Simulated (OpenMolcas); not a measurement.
# Cr³⁺ among point charges: CASSCF and CASPT2 levels and susceptibility

Aim: the splitting of the states of Cr³⁺ in the field of 6 point charges, its lowest levels with spin-orbit coupling and its magnetic susceptibility.

Program: OpenMolcas 26.06. Level of theory: state-averaged CASSCF and CASPT2, spin-orbit coupling by RASSI with atomic mean-field integrals. These are calculated values, not measurements, unless marked.

## (1) What is computed

```
Species                           : Cr³⁺ (chromium, Z = 24, 21 electrons)
Basis                             : ANO-RCC-VDZP [5s4p2d1f], 34 functions
Scalar Hamiltonian                : DKH2, point nucleus
Inactive shells                   : 1s 2s 2p 3s 3p
Active space                      : 3 electrons in 5 orbitals (3d)
Some configurations of this space : 3d³
Orbitals                          : optimised for each spin and parity, averaged over all roots
```

Outer shells as boxes (Hund's rule):

3d3
```
3d [↑ ][↑ ][↑ ][  ][  ]
```

The ion sits among 6 point charges of -0.5 e arranged as a tetragonal octahedron (D4h), 1.89 Å from the ion, with the axial distance 1.682 Å.

The work runs as a chain of OpenMolcas steps in one folder; each step below is one input file. Labels, J, g values, rates, χT and fits are worked out afterwards by a script from the matrices that RASSI stores. The input lists half of the charges; inversion (Group=XYZ) makes the rest.

## (2) One- and two-electron integrals

The input, a.inp:

```
&GATEWAY
Coord
1

Cr 0.0 0.0 0.0
Basis=ANO-RCC-VDZP
Group=XYZ
NoMove
AngMom=0.0 0.0 0.0
AMFI
XField
3 Angstrom 0
1.890000 0.000000 0.000000 -0.500000
0.000000 1.890000 0.000000 -0.500000
0.000000 0.000000 1.682100 -0.500000
&SEWARD
```

Command:

```console
OMP_NUM_THREADS=1 MOLCAS_MEM=1689 MOLCAS_PROJECT=a pymolcas a.inp > a.log
```

What it wrote:

```text
Basis set label: CR.ANO-RCC...5S4P2D1F.

      Electronic valence basis set:
      ------------------
      Associated Effective Charge  24.000000 au
      Associated Actual Charge     24.000000 au
      Nuclear Model: Point charge

      Shell  nPrim  nBasis  Cartesian Spherical Contaminant
         s      21       5        X
         p      15       4        X
         d      10       2                 X
         f       6       1                 X
                  Relativistic Douglas-Kroll-Hess integrals:
                    - DKH order of Hamiltonian: 2
                    - DKH order of Properties : 0
                  Atomic mean-field integrals
```

## (3) CASSCF: quartets of even parity, 10 roots

The input, a.inp:

```
&RASSCF
FileOrb=start.orb
Symmetry=1
Spin=4
nActEl=3 0 0
Inactive=3 6
Ras2=5 0
CIRoot=10 10 1
SDav=10
CIMx=300
Iter=120 100
PrWF=0.3
OrbListing=Nothing
MaxOrb=0
>>> COPY $Project.JobIph JOB001
```

start.orb holds the contracted functions of the basis, ordered by shell, or the orbitals of the step before.

What it wrote, cut to the lines that bear on the results:

```text
[...]
      Number of active orbitals                  5
[...]
      Spin quantum number                      1.5
[...]
      Active orbitals                            5   0
[...]
      Number of CSFs                            10
      Number of root(s) required                10
[...]
      Convergence after  8 iterations
[...]
      Natural orbitals and occupation numbers for root  1
      sym 1:   1.000000   1.000000   0.000000   1.000000   0.000000
      Natural orbitals and occupation numbers for root  2
      sym 1:   0.000000   1.000000   0.000000   1.000000   1.000000
      Natural orbitals and occupation numbers for root  3
      sym 1:   1.000000   0.183202   0.816798   0.816798   0.183202
::    RASSCF root number  1 Total energy:  -1050.39572916
::    RASSCF root number  2 Total energy:  -1050.38830630
::    RASSCF root number  3 Total energy:  -1050.38668953
[...]
::    RASSCF root number  7 Total energy:  -1050.37917861
::    RASSCF root number  8 Total energy:  -1050.30745187
::    RASSCF root number  9 Total energy:  -1050.30745187
::    RASSCF root number 10 Total energy:  -1050.30080161
```

## (4) CASSCF: doublets of even parity, 40 roots

The input, a.inp:

```
&RASSCF
FileOrb=start.orb
Symmetry=1
Spin=2
nActEl=3 0 0
Inactive=3 6
Ras2=5 0
CIRoot=40 40 1
SDav=40
CIMx=300
Iter=120 100
PrWF=0.3
OrbListing=Nothing
MaxOrb=0
>>> COPY $Project.JobIph JOB002
```

What it wrote, cut to the lines that bear on the results:

```text
[...]
      Number of active orbitals                  5
[...]
      Spin quantum number                      0.5
[...]
      Active orbitals                            5   0
[...]
      Number of CSFs                            40
      Number of root(s) required                40
[...]
      Convergence after  7 iterations
[...]
      Natural orbitals and occupation numbers for root  1
      sym 1:   0.802353   0.374745   0.203267   0.809817   0.809817
      Natural orbitals and occupation numbers for root  2
      sym 1:   0.956461   0.198553   0.197602   0.823692   0.823692
      Natural orbitals and occupation numbers for root  3
      sym 1:   0.709819   0.503973   0.215191   0.785508   0.785508
::    RASSCF root number  1 Total energy:  -1050.30933538
::    RASSCF root number  2 Total energy:  -1050.30926912
::    RASSCF root number  3 Total energy:  -1050.30886977
[...]
::    RASSCF root number 27 Total energy:  -1050.26386370
::    RASSCF root number 28 Total energy:  -1050.26058273
::    RASSCF root number 29 Total energy:  -1050.20240393
::    RASSCF root number 30 Total energy:  -1050.20182104
```

## (5) State interaction with spin-orbit coupling

The input, a.inp:

```
&RASSI
NrOfJobIphs=2 10 40
1 2 3 4 5 6 7 8 9 10
1 2 3 4 5 6 7 8 9 10 11 12 13 14 15 16 17 18 19 20 21 22 23 24 25 26 27
28 29 30 31 32 33 34 35 36 37 38 39 40
IphNames
JOB001
JOB002
EJob
SpinOrbit
DIPRint=1.0
SOCoupling=1000.0
Subsets=2
Property=9
'ANGMOM' 1 'ANGMOM' 2 'ANGMOM' 3 'MLTPL  1' 1 'MLTPL  1' 2 'MLTPL  1' 3
'AMFI' 1 'AMFI' 2 'AMFI' 3
SOProperty=3
'ANGMOM' 1 'ANGMOM' 2 'ANGMOM' 3
```

What it wrote:

```text
SPIN-FREE ENERGIES:
  (Shifted by EMIN (a.u.) =      -1050.3957291622)

 SF State       Relative EMIN(au)   Rel lowest level(eV)    D:o, cm**(-1)      L_eff

     1             0.0000000000        0.0000000000              0.0000         3.0
     2             0.0074228668        0.2019864965           1629.1310         3.0
     3             0.0090396343        0.2459809802           1983.9704         3.0
     4             0.0090396343        0.2459809802           1983.9704         3.0
     5             0.0152917826        0.4161106031           3356.1584         3.0
     6             0.0165505531        0.4503634929           3632.4265         3.0
     7             0.0165505531        0.4503634929           3632.4265         3.0
    11             0.0863937807        2.3508945353          18961.2432         4.0
    12             0.0864600463        2.3526977143          18975.7868         4.0
    13             0.0868593899        2.3635644074          19063.4326         4.0
    14             0.0881815030        2.3995409387          19353.6029         4.0
    15             0.0881815030        2.3995409387          19353.6029         4.0
     8             0.0882772885        2.4021473941          19374.6254         1.0
     9             0.0882772885        2.4021473941          19374.6254         1.0
    16             0.0893158368        2.4304077318          19602.5603         4.0
    17             0.0920600893        2.5050826480          20204.8542         4.0
    18             0.0924646402        2.5160910372          20293.6428         4.0
    19             0.0924646402        2.5160910372          20293.6428         4.0
    10             0.0949275506        2.5831102452          20834.1892         1.0
    20             0.1086220742        2.9557572147          23839.7897         4.6
    21             0.1086220742        2.9557572147          23839.7897         4.6
    22             0.1116251421        3.0374748558          24498.8869         3.1
    23             0.1154053569        3.1403397409          25328.5482         4.1
    24             0.1154053569        3.1403397409          25328.5482         4.1
    25             0.1155508611        3.1442991122          25360.4826         4.6
    26             0.1164746227        3.1694359448          25563.2249         4.6
    27             0.1184900685        3.2242790200          26005.5641         4.9
    28             0.1188405981        3.2338174160          26082.4965         3.1
    29             0.1188405981        3.2338174160          26082.4965         3.1
    30             0.1193903782        3.2487776945          26203.1592         4.4
    31             0.1215663793        3.3079897010          26680.7363         4.7
    32             0.1215663793        3.3079897010          26680.7363         4.7
    33             0.1224703931        3.3325891716          26879.1444         4.0
    34             0.1286192310        3.4999075741          28228.6583         2.9
    35             0.1286192310        3.4999075741          28228.6583         2.9
    36             0.1290379407        3.5113012438          28320.5545         2.8
    37             0.1318654575        3.5882418978          28941.1227         2.8
    38             0.1351464362        3.6775218742          29661.2143         3.1
    39             0.1933252346        5.2606476287          42429.9846         3.0
    40             0.1939081175        5.2765086803          42557.9126         3.0
Eigenvalues of complex Hamiltonian:
   -----------------------------------
  (Shifted by EMIN (a.u.) =      -1050.3957291622)

 SO State       Relative EMIN(au)   Rel lowest level(eV)    D:o, cm**(-1)     J-value

     1            -0.0004334662        0.0000000000              0.0000         2.4
     2            -0.0004334662        0.0000000000              0.0000         2.4
     3            -0.0003799453        0.0014563786             11.7465         2.5
     4            -0.0003799453        0.0014563786             11.7465         2.5
     5             0.0069151335        0.1999655844           1612.8312         2.3
     6             0.0069151335        0.1999655844           1612.8312         2.3
     7             0.0073987151        0.2131245093           1718.9651         2.4
     8             0.0073987151        0.2131245093           1718.9651         2.4
     9             0.0082727588        0.2369084497           1910.7955         2.5
    10             0.0082727588        0.2369084497           1910.7955         2.5
    11             0.0089737873        0.2559844085           2064.6535         3.2
    12             0.0089737873        0.2559844085           2064.6535         3.2
    13             0.0091139327        0.2597979576           2095.4118         3.1
    14             0.0091139327        0.2597979576           2095.4118         3.1
    15             0.0093040215        0.2649705374           2137.1315         3.0
    16             0.0093040215        0.2649705374           2137.1315         3.0
    17             0.0151047241        0.4228156963           3410.2386         2.6
    18             0.0151047241        0.4228156963           3410.2386         2.6
    19             0.0152346479        0.4263511032           3438.7536         2.7
    20             0.0152346479        0.4263511032           3438.7536         2.7
    21             0.0155589284        0.4351752263           3509.9249         3.6
    22             0.0155589284        0.4351752263           3509.9249         3.6
    23             0.0165025903        0.4608535746           3717.0348         3.2
    24             0.0165025903        0.4608535746           3717.0348         3.2
    25             0.0173390070        0.4836136313           3900.6070         2.8
    26             0.0173390070        0.4836136313           3900.6070         2.8
    27             0.0182780894        0.5091673654           4106.7118         2.1
    28             0.0182780894        0.5091673654           4106.7118         2.1
    29             0.0856087595        2.3413282368          18884.0858         1.8
    30             0.0856087595        2.3413282368          18884.0858         1.8
    31             0.0859819194        2.3514824337          18965.9849         3.3
    32             0.0859819194        2.3514824337          18965.9849         3.3
    33             0.0872269981        2.3853627520          19239.2481         1.6
    34             0.0872269981        2.3853627520          19239.2481         1.6
    35             0.0874747593        2.3921046784          19293.6254         2.6
    36             0.0874747593        2.3921046784          19293.6254         2.6
    37             0.0876360189        2.3964927741          19329.0178         2.2
    38             0.0876360189        2.3964927741          19329.0178         2.2
    39             0.0879311384        2.4045233873          19393.7890         2.1
    40             0.0879311384        2.4045233873          19393.7890         2.1
    41             0.0881412562        2.4102409836          19439.9046         2.8
Weights of the five most important spin-orbit-free states for each spin-orbit state.

 SO State  Total energy (au)           Spin-free states, spin, and weights
 -------------------------------------------------------------------------------------------------------
    1        -0.000433       1 1.5  0.9513    2 1.5  0.0322    3 1.5  0.0080    4 1.5  0.0080    5 1.5  0.0002
    2        -0.000433       1 1.5  0.9513    2 1.5  0.0322    3 1.5  0.0080    4 1.5  0.0080    5 1.5  0.0002
    3        -0.000380       1 1.5  0.9636    4 1.5  0.0154    3 1.5  0.0154    2 1.5  0.0039    7 1.5  0.0006
    4        -0.000380       1 1.5  0.9636    4 1.5  0.0154    3 1.5  0.0154    2 1.5  0.0039    7 1.5  0.0006
    5         0.006915       2 1.5  0.8759    4 1.5  0.0481    3 1.5  0.0481    7 1.5  0.0103    6 1.5  0.0103
    6         0.006915       2 1.5  0.8759    3 1.5  0.0481    4 1.5  0.0481    7 1.5  0.0103    6 1.5  0.0103
    7         0.007399       2 1.5  0.8481    3 1.5  0.0447    4 1.5  0.0447    1 1.5  0.0430    6 1.5  0.0065
    8         0.007399       2 1.5  0.8481    3 1.5  0.0447    4 1.5  0.0447    1 1.5  0.0430    6 1.5  0.0065
    9         0.008273       3 1.5  0.4417    4 1.5  0.4417    5 1.5  0.0580    2 1.5  0.0480    7 1.5  0.0050
   10         0.008273       3 1.5  0.4417    4 1.5  0.4417    5 1.5  0.0580    2 1.5  0.0480    7 1.5  0.0050
   11         0.008974       4 1.5  0.4607    3 1.5  0.4607    2 1.5  0.0614    5 1.5  0.0108    1 1.5  0.0042
   12         0.008974       4 1.5  0.4607    3 1.5  0.4607    2 1.5  0.0614    5 1.5  0.0108    1 1.5  0.0042
```

These steps took 7.3 s in all on 1 thread, shared host.

Spin-free states, with their symmetry labels:

| state | degeneracy | E (cm-1) | free-ion L (%) |
| --- | --- | --- | --- |
| 4B1 | 1 | 0 | F (100) |
| 4B2 | 1 | 1629 | F (100) |
| 4E | 2 | 1984 | F (100) |
| 4A2 | 1 | 3356 | F (100) |
| 4E | 2 | 3632 | F (100) |
| 2A1 | 1 | 18961 | G (93) |
| 2B1 | 1 | 18976 | G (89) |
| 2A2 | 1 | 19063 | G (95) |
| 2E | 2 | 19354 | G (91) |
| 4E | 2 | 19375 | P (99) |
| 2A1 | 1 | 19603 | G (98) |
| 2B2 | 1 | 20205 | G (96) |
| 2E | 2 | 20294 | G (98) |
| 4A2 | 1 | 20834 | P (100) |
| 2E | 2 | 23840 | H (82) |
| 2A2 | 1 | 24499 | P (61) |
| 2E | 2 | 25329 | H (66) |
| 2B2 | 1 | 25360 | H (81) |
| 2A1 | 1 | 25563 | H (80) |
| 2A2 | 1 | 26006 | H (94) |
| 2E | 2 | 26082 | P (48) |
| 2B1 | 1 | 26203 | H (71) |
| 2E | 2 | 26681 | H (86) |
| 2A2 | 1 | 26879 | H (65) |

With spin-orbit coupling:

| E (cm-1) | Degeneracy | Label | 2S+1 | g |
| --- | --- | --- | --- | --- |
| 0.0 | 2 | E1/2 | 4 | 0.02 0.02 4.53 |
| 11.7 | 2 | E3/2 | 4 | 1.47 3.21 3.21 |
| 1613 | 2 | E3/2 | 4 | 2.40 2.62 2.62 |
| 1719 | 2 | E1/2 | 4 | 0.14 0.14 6.84 |
| 1911 | 2 | E1/2 | 4 | 2.55 2.55 3.24 |
| 2065 | 2 | E1/2 | 4 | 0.11 3.67 3.67 |
| 2095 | 2 | E3/2 | 4 | 1.62 1.62 1.89 |
| 2137 | 2 | E3/2 | 4 | 1.62 1.62 4.94 |
| 3410 | 2 | E3/2 | 4 | 0.42 0.42 0.79 |
| 3439 | 2 | E3/2 | 4 | 0.04 0.31 0.31 |
| 3510 | 2 | E1/2 | 4 | 1.02 4.28 4.28 |
| 3717 | 2 | E3/2 | 4 | 0.09 1.31 1.31 |
| 3901 | 2 | E1/2 | 4 | 0.22 0.22 5.58 |
| 4107 | 2 | E1/2 | 4 | 0.77 0.77 10.79 |
| 18884 | 2 | E1/2 | 2 | 0.40 0.40 5.47 |
| 18966 | 2 | E3/2 | 2 | 1.26 1.31 1.31 |
| 19239 | 2 | E1/2 | 4 | 0.75 0.75 5.75 |
| 19294 | 2 | E1/2 | 2 | 0.95 0.95 1.99 |
| 19329 | 2 | E1/2 | 2 | 1.39 1.39 4.50 |
| 19394 | 2 | E1/2 | 4 | 0.30 0.58 0.58 |
| 19440 | 2 | E3/2 | 4 | 1.48 1.48 3.02 |
| 19525 | 2 | E3/2 | 2 | 1.69 1.69 2.55 |
| 19611 | 2 | E3/2 | 4 | 0.13 0.13 7.96 |
| 19841 | 2 | E1/2 | 2 | 1.04 4.78 4.78 |

The table of states holds 24 of 37 computed; the rest, higher up, is left out. Principal g values are given for doublets only; a zero marks a field direction without first-order Zeeman splitting.

Powder χT (cm³ K/mol): 0.76 at 2 K, 0.91 at 5 K, 1.05 at 10 K, 1.14 at 20 K, 1.20 at 50 K, 1.26 at 100 K, 1.31 at 150 K, 1.36 at 200 K, 1.41 at 250 K, 1.47 at 300 K.

(Continued in part 2 of 2.)
